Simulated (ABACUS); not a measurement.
## ZrIn3 under changes of volume

One of the cells (22.422 Å³/atom); the others are scaled copies at fixed shape and fractional positions:

```
In Zr
1.0
    -2.13152    2.13152    4.93511
     2.13152   -2.13152    4.93511
     2.13152    2.13152   -4.93511
In Zr
3 1
Direct
  0.50000 0.50000 0.00000
  0.75000 0.25000 0.50000
  0.25000 0.75000 0.50000
  0.00000 0.00000 0.00000
```

The cell comes from a database or a generator and needn't be the stable form of this composition.

| Item | Value |
| --- | --- |
| Program | ABACUS 3.10.1 |
| Functional | PBE |
| Potentials or basis | PseudoDojo NC SR 0.4.1 PBE standard |
| Cutoff | 966 eV |
| Density cutoff | 3864 eV |
| Basis | plane waves |
| k mesh | 9 × 9 × 9 |
| Occupations | fermi-dirac, width 0.05 eV |
| Spin | no spin polarisation |

```tsv
volume (Å³/atom)	energy over the lowest point (meV/atom)	pressure (GPa)
21.077	?	?
21.525	21.69	5.4
21.974	9.36	3.4
22.422	2.32	1.7
22.870	0.00	0.1
23.319	1.89	-1.4
23.767	7.54	-2.6
```

Q: What does the run at 21.077 Å³/atom give?

A: Energy over the lowest point 39.98 meV/atom; pressure 7.7 GPa.

Worked out: A Birch-Murnaghan fit of order 3 (a polynomial in V^(-2/3)) to the other rows has its minimum at 22.88 Å³/atom with B0 = V·E''(V) = 76 GPa and B' = 4.7 at fixed shape and positions, which overstates the stiffness. It gives 39.90 meV/atom at 21.077 Å³/atom, against the run's 39.98, and -dE/dV = 7.7 GPa, against 7.7.

Energies are extrapolated to zero smearing.

Caveats: there are fewer bands than atomic start orbitals, so a level may be missed at k points of high symmetry.

Timing: 7 timed runs behind this (PBE equation of state; inputs of 4 atoms) took 38 to 45 s of wall time each (median 40 s), on 4 MPI ranks of AMD EPYC 9R45 (Zen 5). Launch command: `OMP_NUM_THREADS=1 mpirun -np 4 abacus > log`. The hosts were shared with other jobs, which can slow a run.
